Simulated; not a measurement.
**Se: stress in a strained cell**

Aim: deform Se (zz strain of +2 %) and compute stress, forces and field gradients with LAPW, PAW and all-electron datasets made for the crystal.

Method: DFT PBEsol, scalar-relativistic.

### Step 1. Starting point

The structure is trigonal, space group P3_121 (No. 152). The conventional cell has a = 4.366 Å, b = 4.366 Å, c = 4.954 Å, α = 90.00°, β = 90.00°, γ = 120.00°. Se (site symmetry 2) is surrounded by 2 Se at 2.37 Å.

Structure file:

```cif
data_structure
_symmetry_space_group_name_H-M 'P 1'
_symmetry_Int_Tables_number 1
_cell_length_a 4.3662
_cell_length_b 4.3662
_cell_length_c 4.9536
_cell_angle_alpha 90.000
_cell_angle_beta 90.000
_cell_angle_gamma 120.000
_cell_volume 81.78
loop_
_atom_site_label
_atom_site_type_symbol
_atom_site_fract_x
_atom_site_fract_y
_atom_site_fract_z
_atom_site_occupancy
Se1 Se 0.22540 0.00000 0.33333 1
Se2 Se 0.00000 0.22540 0.66667 1
Se3 Se 0.77460 0.77460 0.00000 1
```

Atoms are numbered in the order of the input: Se1, Se2, Se3.

### Step 2. The deformed structure

Space group P3_121 before, P3_121 after.

### Step 3. All-electron LAPW

input.yaml reads:

```yaml
crystal:
  lattice:
    - [4.3661999489, 0.0, 0.0]
    - [-2.1830999745, 3.7812400738, 0.0]
    - [0.0, 0.0, 5.052672]
  atoms:
    - { symbol: Se, position: [0.2254, 0.0, 0.3333333333] }
    - { symbol: Se, position: [0.0, 0.2254, 0.6666666667] }
    - { symbol: Se, position: [0.7746, 0.7746, 0.0] }
kpoints:
  mp_grid: { grid: [6, 6, 5] }
  band_path:
    path:
      - [0.0, 0.0, 0.0]
      - [0.5, 0.0, 0.0]
      - [0.3333333333, 0.3333333333, 0.0]
      - [0.0, 0.0, 0.0]
      - [0.0, 0.0, 0.5]
      - [0.5, 0.0, 0.5]
      - [0.3333333333, 0.3333333333, 0.5]
      - [0.0, 0.0, 0.5]
      - [0.5, 0.0, 0.5]
    npoints: 5
scf:
  occupations: { method: fermi_dirac, width: 0.03 }
hamiltonian:
  xc: pbesol
  pseudopotentials: { kind: all_electron, lapw: { basis_error: 0.001 } }
output:
  forces: true
  stress: true
  eigenvalues: true
```

The run is started by

```console
dft run input.yaml --threads 1 --pin off --max-ram 6144MiB --backend cpu --events-out ev --progress --plain --runs-dir out
```

Log, shortened:

```text
LAPW: plane waves up to 9.126 Å⁻¹, error target 1.0e-3 eV per atom; small_component_spin mean_spin; Se in spheres of 1.198 Å, 24 of its electrons in bands, Dirac shells []
[...]
Pseudopotentials: kind: all_electron
Pseudopotential: Se, LAPW, valence charge 24, Koelling and Harmon's equation, gaussian nucleus
Functional definition: PBEsol
[...]
Crystal: 3 atoms, lattice volume = 83.418 Å³
Basis set: ecut = 317.31191525645283 eV, 1083 PW (Γ), exchange–correlation at level 2
Bands: 44, of which v1, the nominal top of the filled ones, is band 36 counted from 1 (35 counted from 0)
Symmetry: 6 space group operations
Space group: P3121 (ITA 152), of the structure as read, at distance tolerance 4.4e-5 Å
k-points: 27 of 180 (time reversal used)
[...]
SCF iter   1: F=—  HF=-198242.458011 eV  |F-HF|=—  |Δ(HF+E_count)|=         —  Δρ=1.99e-2  dr2=2.26e-1  ethr=3.15e-4  ⟨swp⟩=2.9  Hψ=7347  notcnv=0
[...]
the basis was enlarged: its passes take 419.8 KiB over the memory plan, 1 of 1 planned eigensolver slots
[...]
SCF iter   8: F=-198242.366302 eV  HF=-198242.366302 eV  |F-HF|=6.20e-8  |Δ(HF+E_count)|=   1.12e-6  Δρ=6.54e-6  dr2=5.49e-8  ethr=9.86e-10  ⟨swp⟩=3.0  Hψ=3591  notcnv=0
[...]
NSCF: frozen V_eff on 41 k-points
SCF converged after 8 iterations
Free energy (F): -198242.366302 eV
[...]
E sigma→0 (E₀):  -198242.366302 eV
Fermi energy:    7.549277 eV
[...]
--- Forces (eV/Å), atoms counted from 1 ---
  atom   1  Se     0.06108161     0.00000000     0.00000000
  atom   2  Se    -0.03054080     0.05289822     0.00000000
  atom   3  Se    -0.03054080    -0.05289822    -0.00000000
[...]
--- Stress (GPa, compression-positive) ---
       -1.314594       0.000000       0.000000
        0.000000      -1.314594       0.000000
        0.000000       0.000000      -1.329999
  P = ⅓ Tr σ = -1.3197 GPa (-13.197 kbar)
--- Band table (eV; the first three rows and the last of 27) ---
[...]
```

It took 36 s on 1 thread of Intel Xeon Platinum 8488C (Sapphire Rapids), shared host; peak memory 0.4 GiB.

Read from it: pressure -1.32 GPa; gap 0.84 eV, indirect from L–H to H; largest force 0.061 eV/Å.

### Step 4. Frozen-core PAW

input.yaml reads:

```yaml
crystal:
  lattice:
    - [4.3661999489, 0.0, 0.0]
    - [-2.1830999745, 3.7812400738, 0.0]
    - [0.0, 0.0, 5.052672]
  atoms:
    - { symbol: Se, position: [0.2254, 0.0, 0.3333333333] }
    - { symbol: Se, position: [0.0, 0.2254, 0.6666666667] }
    - { symbol: Se, position: [0.7746, 0.7746, 0.0] }
kpoints:
  mp_grid: { grid: [6, 6, 5] }
scf:
  occupations: { method: fermi_dirac, width: 0.03 }
hamiltonian:
  xc: pbesol
  pseudopotentials: { kind: paw }
output:
  forces: true
  stress: true
  eigenvalues: true
  efg: { contact_densities: true }
```

The run is started by

```console
dft run input.yaml --threads 1 --pin off --max-ram 6144MiB --backend cpu --events-out ev --progress --plain --runs-dir out
```

Log:

```text
Engine: dft
Pseudopotentials: kind: paw
Pseudopotential: Se, paw, valence charge 16, recommended cutoff 420 eV (normal)
Functional definition: PBEsol
  exchange = pbesol_x
  correlation = pbesol_c
Crystal: 3 atoms, lattice volume = 83.418 Å³
Basis set: ecut = 420 eV, 1643 PW (Γ), exchange–correlation on 60×60×72 points (8 copies of the dense FFT grid, shifted against one another)
Bands: 29, of which v1, the nominal top of the filled ones, is band 24 counted from 1 (23 counted from 0)
Symmetry: 6 space group operations
Space group: P3121 (ITA 152), of the structure as read, at distance tolerance 4.4e-5 Å
k-points: 27 of 180 (time reversal used)
Non-local potential: Se, projectors of the file, l = 0: 2, l = 1: 2, l = 2: 3, l = 3: 1
PAW form: soft (Blöchl's): semilocal exchange-correlation on the pseudo side does not see the compensation charge
PAW frozen core: Se, regenerated for the run's functional, and the local potential with it (the file was generated under x = pbe(κ = 0.804, μ = 0.2195149727645171), c = pbe(β = 0.06672455060314922))
PAW one-centre angular grid: Se, 590 points (default); XC on 64 Gauss nodes
Initial density: superposition of atomic densities (neutral atoms: chi_scale 0, normalization atom), corrected by the library's trained network
Initial wavefunctions: pseudopotential atomic-orbital guess
Functional: x = pbesol(κ = 0.804, μ = 0.12345679012345678), c = pbesol(β = 0.046)
SCF iter   1: F=—  HF=-16272.548504 eV  |F-HF|=—  |Δ(HF+E_count)|=         —  Δρ=2.26e-3  dr2=3.32e-3  ethr=1.77e-3  ⟨swp⟩=6.1  Hψ=3355  notcnv=0
preconditioner: auto → Resta (q_TF=auto, 2.488 Å⁻¹)  ε∞=3.8  [insulator: Δε(μ)=1.267 eV  Ē_g=10.267 eV  σ=0.030 eV  W_gap=1.00  n_scr=22 (ndim 8)  ℏωp=17.2 eV  f_vac=0.099  D(μ)=0.00/eV (n_scr^D=0)  ε∞_Penn≈3.8]
SCF iter   2: F=—  HF=-16272.548219 eV  |F-HF|=—  |Δ(HF+E_count)|=   2.85e-4  Δρ=1.34e-3  dr2=1.20e-3  ethr=6.91e-6  ⟨swp⟩=3.0  Hψ=1717  notcnv=0  defer=22
SCF iter   3: F=—  HF=-16272.548699 eV  |F-HF|=—  |Δ(HF+E_count)|=   4.81e-4  Δρ=2.43e-4  dr2=7.25e-5  ethr=2.49e-6  ⟨swp⟩=2.0  Hψ=1117  notcnv=0  defer=22
SCF iter   4: F=—  HF=-16272.548765 eV  |F-HF|=—  |Δ(HF+E_count)|=   6.62e-5  Δρ=8.10e-5  dr2=8.29e-6  ethr=1.51e-7  ⟨swp⟩=2.0  Hψ=963  notcnv=0  defer=22
SCF iter   5: F=—  HF=-16272.548777 eV  |F-HF|=—  |Δ(HF+E_count)|=   1.20e-5  Δρ=2.00e-5  dr2=3.35e-7  ethr=1.73e-8  ⟨swp⟩=2.0  Hψ=1004  notcnv=0  defer=22
SCF iter   6: F=-16272.548778 eV  HF=-16272.548778 eV  |F-HF|=5.80e-8  |Δ(HF+E_count)|=   5.81e-7  Δρ=6.45e-6  dr2=2.70e-8  ethr=2.08e-10  ⟨swp⟩=7.8  Hψ=3769  notcnv=0
SCF 1 converged in 6 iterations: F = -16272.548778 eV  dr2 = 2.70e-8
SCF converged after 6 iterations
Free energy (F): -16272.548778 eV
Harris-Foulkes:  -16272.548778 eV  (|F-HF|=5.80e-8)
Internal energy: -16272.548778 eV  (E = F + TS)
E sigma→0 (E₀):  -16272.548778 eV
Fermi energy:    7.026094 eV
--- Per-component energies (eV) ---
  E_band       = -1244.380734
  E_kinetic    = 350.414642
  E_local      = -7783.807909  (includes V_loc(G=0)·N_el)
  E_nonlocal   = -1773.981538
  E_hartree    = 3802.372179
  E_xc         = -307.410466
  E_vxc        = -290.765907  (∫ρ·V_xc dr)
  E_paw        = -5605.656835  (= ΣΔE_a)
  E_vpaw       = 649.009097  (= ΣTr[D̂ρ^β])
  E_aug_tail   = -0.001819  (compensation charges beyond the density's cutoff)
  E_ewald      = -4957.502382
  E_core_change = 3.025351  (= ΣΔE_core)
  E_smearing   = -0.000000  (= −TS)
  E_closure    = -0.000000  (closes the sum)
  Σ components = -16272.548778   (vs F -16272.548778, Δ=0.00e0)
--- Forces (eV/Å), atoms counted from 1 ---
  atom   1  Se     0.06562477     0.00000000    -0.00000000
  atom   2  Se    -0.03281239     0.05683272    -0.00000000
  atom   3  Se    -0.03281239    -0.05683272     0.00000000
  max |Σ_I F_I| component: 2.08e-17 eV/Å
--- Stress (GPa, compression-positive) ---
       -1.314695       0.000000      -0.000000
        0.000000      -1.314695       0.000000
       -0.000000       0.000000      -1.321370
  P = ⅓ Tr σ = -1.3169 GPa (-13.169 kbar)
--- PAW observables at the nuclei: V_zz in 10²¹ V/m², potentials from the cell's mean, atoms counted from 1 ---
  atom   1  Se V_zz =   -50.929613   η = 0.3362   by run symmetry: allowed
            electrostatic potential = -4707.173983 V   contact ρ = 262421.157703 e/Å³
  atom   2  Se V_zz =   -50.929613   η = 0.3362   by run symmetry: allowed
            electrostatic potential = -4707.173983 V   contact ρ = 262421.157701 e/Å³
  atom   3  Se V_zz =   -50.929613   η = 0.3362   by run symmetry: allowed
            electrostatic potential = -4707.173983 V   contact ρ = 262421.157701 e/Å³
--- Band table (eV; the first three rows and the last of 27) ---
  k-point 0: bands = ["-41.7779", "-41.7779", "-41.7440", "-41.7378", "-41.7378", "-41.6948", "-41.5675", "-41.5625", "-41.5625", "-41.5183", "-41.5183", "-41.5153", "-41.4882", "-41.4645", "-41.4645", "-9.1747", "-5.2261", "-5.2261", "2.7333", "2.7333", "2.8748", "4.5550", "4.5550", "6.1202", "8.2393", "8.2393", "8.6488", "12.4040", "12.8719"]
  k-point 1: bands = ["-41.7883", "-41.7655", "-41.7450", "-41.7418", "-41.7312", "-41.6987", "-41.5673", "-41.5643", "-41.5607", "-41.5193", "-41.5172", "-41.5154", "-41.4863", "-41.4692", "-41.4613", "-8.9935", "-6.4884", "-4.0111", "2.2489", "2.9708", "3.0462", "4.6064", "4.8509", "5.8496", "7.9683", "7.9948", "8.3062", "13.2351", "13.2599"]
  k-point 2: bands = ["-41.7941", "-41.7548", "-41.7482", "-41.7438", "-41.7213", "-41.7090", "-41.5668", "-41.5658", "-41.5597", "-41.5200", "-41.5163", "-41.5157", "-41.4814", "-41.4752", "-41.4598", "-8.4593", "-7.6034", "-3.1823", "1.7877", "3.1688", "3.2228", "4.8509", "5.2813", "5.2856", "7.6485", "7.7101", "7.8134", "12.7196", "13.5510"]
  k-point 26: bands = ["-41.7940", "-41.7545", "-41.7480", "-41.7437", "-41.7214", "-41.7090", "-41.5669", "-41.5658", "-41.5595", "-41.5203", "-41.5162", "-41.5154", "-41.4825", "-41.4758", "-41.4583", "-7.9856", "-7.2587", "-4.2271", "0.9486", "1.3902", "2.0048", "5.0738", "5.9345", "6.3675", "7.6549", "9.1399", "9.2773", "13.0331", "14.2581"]
```

Run time: 4.5 s. Hardware: 1 thread of Intel Xeon Platinum 8488C (Sapphire Rapids), shared host; peak memory 0.39 GiB.

Read from it: pressure -1.32 GPa; gap on the k mesh 1.27 eV; largest force 0.066 eV/Å; Vzz Se1 -50.9 (η = 0.34) (10²¹ V/m²).

### Step 5. Datasets made for this crystal

input.yaml: that of step 4 with these lines changed.

```diff
@@ -15,3 +15,3 @@
   xc: pbesol
-  pseudopotentials: { kind: paw }
+  pseudopotentials: { kind: all_electron, datasets: crystal }
 output:
```

The run is started by

```console
dft run input.yaml --threads 1 --pin off --max-ram 6144MiB --backend cpu --events-out ev --progress --plain --runs-dir out
```

Log, shortened:

```text
[...]
Pseudopotentials: kind: all_electron
Pseudopotential: Se, paw, valence charge 16, recommended cutoff 200 eV (normal), Koelling and Harmon's equation, gaussian nucleus
Functional definition: PBEsol
[...]
Crystal: 3 atoms, lattice volume = 83.418 Å³
Basis set: ecut = 200 eV, 539 PW (Γ), exchange–correlation on 48×48×54 points (8 copies of the dense FFT grid, shifted against one another)
Bands: 13, of which v1, the nominal top of the filled ones, is band 9 counted from 1 (8 counted from 0)
Symmetry: 6 space group operations
Space group: P3121 (ITA 152), of the structure as read, at distance tolerance 4.4e-5 Å
k-points: 27 of 180 (time reversal used)
[...]
SCF iter   1: F=—  HF=-198242.450789 eV  |F-HF|=—  |Δ(HF+E_count)|=         —  Δρ=2.68e-2  dr2=3.65e-1  ethr=1.95e-3  ⟨swp⟩=4.4  Hψ=2111  notcnv=0
[...]
--- Stress (GPa, compression-positive) ---
       -1.317698       0.000000      -0.000000
        0.000000      -1.317698       0.000000
       -0.000000       0.000000      -1.332698
  P = ⅓ Tr σ = -1.3227 GPa (-13.227 kbar)
  It holds what live shells' own plane waves past their cutoff add
--- PAW observables at the nuclei: V_zz in 10²¹ V/m², potentials from the cell's mean, atoms counted from 1 ---
  atom   1  Se V_zz =   -51.371783   η = 0.3375   by run symmetry: allowed
            electrostatic potential = -4705.536574 V   contact ρ = 262489.105286 e/Å³
  atom   2  Se V_zz =   -51.371783   η = 0.3375   by run symmetry: allowed
            electrostatic potential = -4705.536574 V   contact ρ = 262489.105280 e/Å³
  atom   3  Se V_zz =   -51.371783   η = 0.3375   by run symmetry: allowed
            electrostatic potential = -4705.536574 V   contact ρ = 262489.105280 e/Å³
--- Band table (eV; the first three rows and the last of 27) ---
  k-point 0: bands = ["-8.6494", "-4.7027", "-4.7027", "3.2567", "3.2567", "3.3982", "5.0746", "5.0746", "6.6390", "8.7668", "8.7668"]
[...]
```

Run time: 5.1 s. Hardware: 1 thread of Intel Xeon Platinum 8488C (Sapphire Rapids), shared host; peak memory 0.44 GiB.

Result: pressure -1.32 GPa; gap on the k mesh 1.28 eV; largest force 0.062 eV/Å; Vzz Se1 -51.4 (η = 0.34) (10²¹ V/m²).

### Step 6. Side by side

Stress (GPa, compression positive):

```csv
method,xx,yy,zz,yz,xz,xy
LAPW,-1.31,-1.31,-1.33,0.00,0.00,0.00
PAW,-1.31,-1.31,-1.32,0.00,0.00,0.00
crystal datasets,-1.32,-1.32,-1.33,0.00,0.00,0.00
```

Forces (eV/Å):

| atom | LAPW x | LAPW y | LAPW z | PAW x | PAW y | PAW z | crystal datasets x | crystal datasets y | crystal datasets z |
| --- | --- | --- | --- | --- | --- | --- | --- | --- | --- |
| Se1 | 0.061 | 0.000 | 0.000 | 0.066 | 0.000 | 0.000 | 0.062 | 0.000 | 0.000 |
| Se2 | -0.031 | 0.053 | 0.000 | -0.033 | 0.057 | 0.000 | -0.031 | 0.053 | 0.000 |
| Se3 | -0.031 | -0.053 | 0.000 | -0.033 | -0.057 | 0.000 | -0.031 | -0.053 | 0.000 |

```
          method  pressure (GPa)  gap on the k mesh (eV)  largest force (eV/Å)  Vzz Se1 (10²¹ V/m²)  SCF cycles, all passes
            LAPW           -1.32                    1.28                 0.061                    –                       8
             PAW           -1.32                    1.27                 0.066               -50.93                       6
crystal datasets           -1.32                    1.28                 0.062               -51.37                       7
```

### Step 7. Outcome

| quantity | value |
| --- | --- |
| pressure | LAPW -1.32, PAW -1.32, crystal datasets -1.32 GPa |
| largest shear or deviatoric stress (LAPW) | 0.01 GPa |

**Reading.** The largest part of the stress beyond the pressure is 0.01 GPa in size, in the zz component; the atoms are carried along and not relaxed. No run of the undeformed cell stands beside it, so the pressure holds what the given cell had before the change. PAW: stress within 0.01 GPa of LAPW, forces within 5 meV/Å. Crystal datasets: stress within 0.01 GPa of LAPW, forces within 1 meV/Å.
